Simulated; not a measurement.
**Molecular dynamics of EuClF**

Input file:

```yaml
crystal:
  lattice:
    - [-4.278419, -4.278419, 0.0]
    - [4.278419, -4.278419, 0.0]
    - [0.0, 0.0, 7.311335]
  atoms:
    - { symbol: Eu, position: [0.25, 0.25, 0.794018] }
    - { symbol: Eu, position: [0.25, 0.75, 0.205982] }
    - { symbol: Cl, position: [0.25, 0.25, 0.3550038] }
    - { symbol: Cl, position: [0.25, 0.75, 0.6449962] }
    - { symbol: F, position: [0.5, 0.5, 0.0] }
    - { symbol: F, position: [0.0, 0.5, 0.0] }
    - { symbol: Eu, position: [0.75, 0.75, 0.794018] }
    - { symbol: Eu, position: [0.75, 0.25, 0.205982] }
    - { symbol: Cl, position: [0.75, 0.75, 0.3550038] }
    - { symbol: Cl, position: [0.75, 0.25, 0.6449962] }
    - { symbol: F, position: [0.0, 0.0, 0.0] }
    - { symbol: F, position: [0.5, 0.0, 0.0] }
basis:
  ecutwfc: 420.0
kpoints:
  mp_grid: { grid: [3, 3, 3] }
hamiltonian:
  xc: pbe
scf:
  occupations: { method: fermi_dirac, width: 0.36 }
  lower_state_search: "off"
md:
  timestep: 1.5
  n_steps: 40
  ensemble: nvt_langevin
  temperature: 4200.0
  initial_velocities: maxwell_boltzmann
  seed: 493878
  friction: 0.02
```

Run as:

```bash
$ dft run input.yaml --threads 2 --pin off --max-ram 5120MiB --backend cpu --events-out ev --progress --plain --runs-dir out
```

It starts from an unrelaxed structure (largest force component 0.29 eV/Å).

Output, in part (step lines):

```
md step     0: t =     0.00 fs  T =  3850.0 K  F+E_penalty+E_count = -42624.46243472 eV  E_kin = 5.971812 eV  (12 SCF iters)
md step     1: t =     1.50 fs  T =  3749.5 K  F+E_penalty+E_count = -42624.45226888 eV  E_kin = 5.815911 eV  (15 SCF iters)
md step     2: t =     3.00 fs  T =  3669.8 K  F+E_penalty+E_count = -42624.41947809 eV  E_kin = 5.692319 eV  (15 SCF iters)
md step     3: t =     4.50 fs  T =  3453.6 K  F+E_penalty+E_count = -42624.36915693 eV  E_kin = 5.356922 eV  (14 SCF iters)
md step     4: t =     6.00 fs  T =  3080.6 K  F+E_penalty+E_count = -42624.30689155 eV  E_kin = 4.778407 eV  (15 SCF iters)
md step     5: t =     7.50 fs  T =  2978.5 K  F+E_penalty+E_count = -42624.23658670 eV  E_kin = 4.620073 eV  (13 SCF iters)
md step     6: t =     9.00 fs  T =  3116.7 K  F+E_penalty+E_count = -42624.15736437 eV  E_kin = 4.834310 eV  (13 SCF iters)
md step     7: t =    10.50 fs  T =  3132.9 K  F+E_penalty+E_count = -42624.06948830 eV  E_kin = 4.859558 eV  (12 SCF iters)
md step     8: t =    12.00 fs  T =  2954.0 K  F+E_penalty+E_count = -42623.96682108 eV  E_kin = 4.582081 eV  (11 SCF iters)
md step     9: t =    13.50 fs  T =  2754.9 K  F+E_penalty+E_count = -42623.84751093 eV  E_kin = 4.273106 eV  (12 SCF iters)
md step    10: t =    15.00 fs  T =  2537.5 K  F+E_penalty+E_count = -42623.71283358 eV  E_kin = 3.935961 eV  (16 SCF iters)
md step    11: t =    16.50 fs  T =  2450.7 K  F+E_penalty+E_count = -42623.56714963 eV  E_kin = 3.801350 eV  (12 SCF iters)
md step    12: t =    18.00 fs  T =  2310.9 K  F+E_penalty+E_count = -42623.42018368 eV  E_kin = 3.584443 eV  (15 SCF iters)
md step    13: t =    19.50 fs  T =  1895.1 K  F+E_penalty+E_count = -42623.28674348 eV  E_kin = 2.939534 eV  (11 SCF iters)
md step    14: t =    21.00 fs  T =  2218.7 K  F+E_penalty+E_count = -42623.15108080 eV  E_kin = 3.441448 eV  (13 SCF iters)
md step    15: t =    22.50 fs  T =  2521.9 K  F+E_penalty+E_count = -42622.98067194 eV  E_kin = 3.911841 eV  (12 SCF iters)
md step    16: t =    24.00 fs  T =  2236.5 K  F+E_penalty+E_count = -42622.78132864 eV  E_kin = 3.469068 eV  (12 SCF iters)
md step    17: t =    25.50 fs  T =  2360.5 K  F+E_penalty+E_count = -42622.55966520 eV  E_kin = 3.661493 eV  (15 SCF iters)
md step    18: t =    27.00 fs  T =  1665.8 K  F+E_penalty+E_count = -42622.35272846 eV  E_kin = 2.583901 eV  (13 SCF iters)
md step    19: t =    28.50 fs  T =  1823.0 K  F+E_penalty+E_count = -42622.16435967 eV  E_kin = 2.827660 eV  (12 SCF iters)
md step    20: t =    30.00 fs  T =  1693.8 K  F+E_penalty+E_count = -42621.97787840 eV  E_kin = 2.627276 eV  (16 SCF iters)
md step    21: t =    31.50 fs  T =  1804.1 K  F+E_penalty+E_count = -42621.80754818 eV  E_kin = 2.798322 eV  (13 SCF iters)
md step    22: t =    33.00 fs  T =  1790.9 K  F+E_penalty+E_count = -42621.66809581 eV  E_kin = 2.777974 eV  (13 SCF iters)
md step    23: t =    34.50 fs  T =  2230.1 K  F+E_penalty+E_count = -42621.54225592 eV  E_kin = 3.459214 eV  (14 SCF iters)
md step    24: t =    36.00 fs  T =  2340.6 K  F+E_penalty+E_count = -42621.40325518 eV  E_kin = 3.630552 eV  (14 SCF iters)
md step    25: t =    37.50 fs  T =  2302.8 K  F+E_penalty+E_count = -42621.25890986 eV  E_kin = 3.571988 eV  (12 SCF iters)
md step    26: t =    39.00 fs  T =  2494.5 K  F+E_penalty+E_count = -42621.11212367 eV  E_kin = 3.869233 eV  (14 SCF iters)
md step    27: t =    40.50 fs  T =  2623.9 K  F+E_penalty+E_count = -42620.97362946 eV  E_kin = 4.069951 eV  (14 SCF iters)
md step    28: t =    42.00 fs  T =  2753.9 K  F+E_penalty+E_count = -42620.85322470 eV  E_kin = 4.271664 eV  (11 SCF iters)
md step    29: t =    43.50 fs  T =  2550.1 K  F+E_penalty+E_count = -42620.74148764 eV  E_kin = 3.955561 eV  (15 SCF iters)
md step    30: t =    45.00 fs  T =  2485.8 K  F+E_penalty+E_count = -42620.63765603 eV  E_kin = 3.855807 eV  (17 SCF iters)
md step    31: t =    46.50 fs  T =  2549.5 K  F+E_penalty+E_count = -42620.56991964 eV  E_kin = 3.954528 eV  (14 SCF iters)
md step    32: t =    48.00 fs  T =  3060.3 K  F+E_penalty+E_count = -42620.52616119 eV  E_kin = 4.746879 eV  (17 SCF iters)
md step    33: t =    49.50 fs  T =  3069.0 K  F+E_penalty+E_count = -42620.47156865 eV  E_kin = 4.760312 eV  (13 SCF iters)
md step    34: t =    51.00 fs  T =  3256.2 K  F+E_penalty+E_count = -42620.39884186 eV  E_kin = 5.050812 eV  (15 SCF iters)
md step    35: t =    52.50 fs  T =  3404.9 K  F+E_penalty+E_count = -42620.29376269 eV  E_kin = 5.281344 eV  (14 SCF iters)
md step    36: t =    54.00 fs  T =  3500.0 K  F+E_penalty+E_count = -42620.15792165 eV  E_kin = 5.428892 eV  (12 SCF iters)
md step    37: t =    55.50 fs  T =  3332.3 K  F+E_penalty+E_count = -42620.02479580 eV  E_kin = 5.168783 eV  (18 SCF iters)
md step    38: t =    57.00 fs  T =  3268.4 K  F+E_penalty+E_count = -42619.90497859 eV  E_kin = 5.069749 eV  (14 SCF iters)
md step    39: t =    58.50 fs  T =  3630.2 K  F+E_penalty+E_count = -42619.78383386 eV  E_kin = 5.630854 eV  (11 SCF iters)
md step    40: t =    60.00 fs  T =  3769.7 K  F+E_penalty+E_count = -42619.64022082 eV  E_kin = 5.847193 eV  (16 SCF iters)
```

All steps were run. The mean temperature of the second half is 34 % below the set value. A run of 0.06 ps of so small a system gives no equilibrium averages. Spin polarisation was left off. Limits of this set-up: coarse k mesh, magnetic elements without spin.

Mean squared displacements from the first frame to the last, about the centre of mass: Eu 0.07 Å², Cl 0.58 Å², F 0.34 Å².

Last frame:

```xyz
12
Lattice="-4.2784 -4.2784 0.0000 4.2784 -4.2784 0.0000 0.0000 0.0000 7.3113" Properties=species:S:1:pos:R:3
Eu -0.020 -2.392 5.841
Eu 2.166 -4.253 1.411
Cl -0.179 -2.667 3.583
Cl 2.415 -3.880 4.648
F 0.178 -4.044 -0.518
F 2.334 -1.919 0.295
Eu -0.217 -6.312 5.978
Eu -2.586 -4.292 1.517
Cl 0.704 -6.490 2.642
Cl -2.201 -4.278 4.305
F 0.395 -0.183 -0.312
F -2.517 -1.664 -0.106
```

The run took 20 min on 2 threads of Arm Neoverse V2 (shared host), peak memory 1.2 GiB.
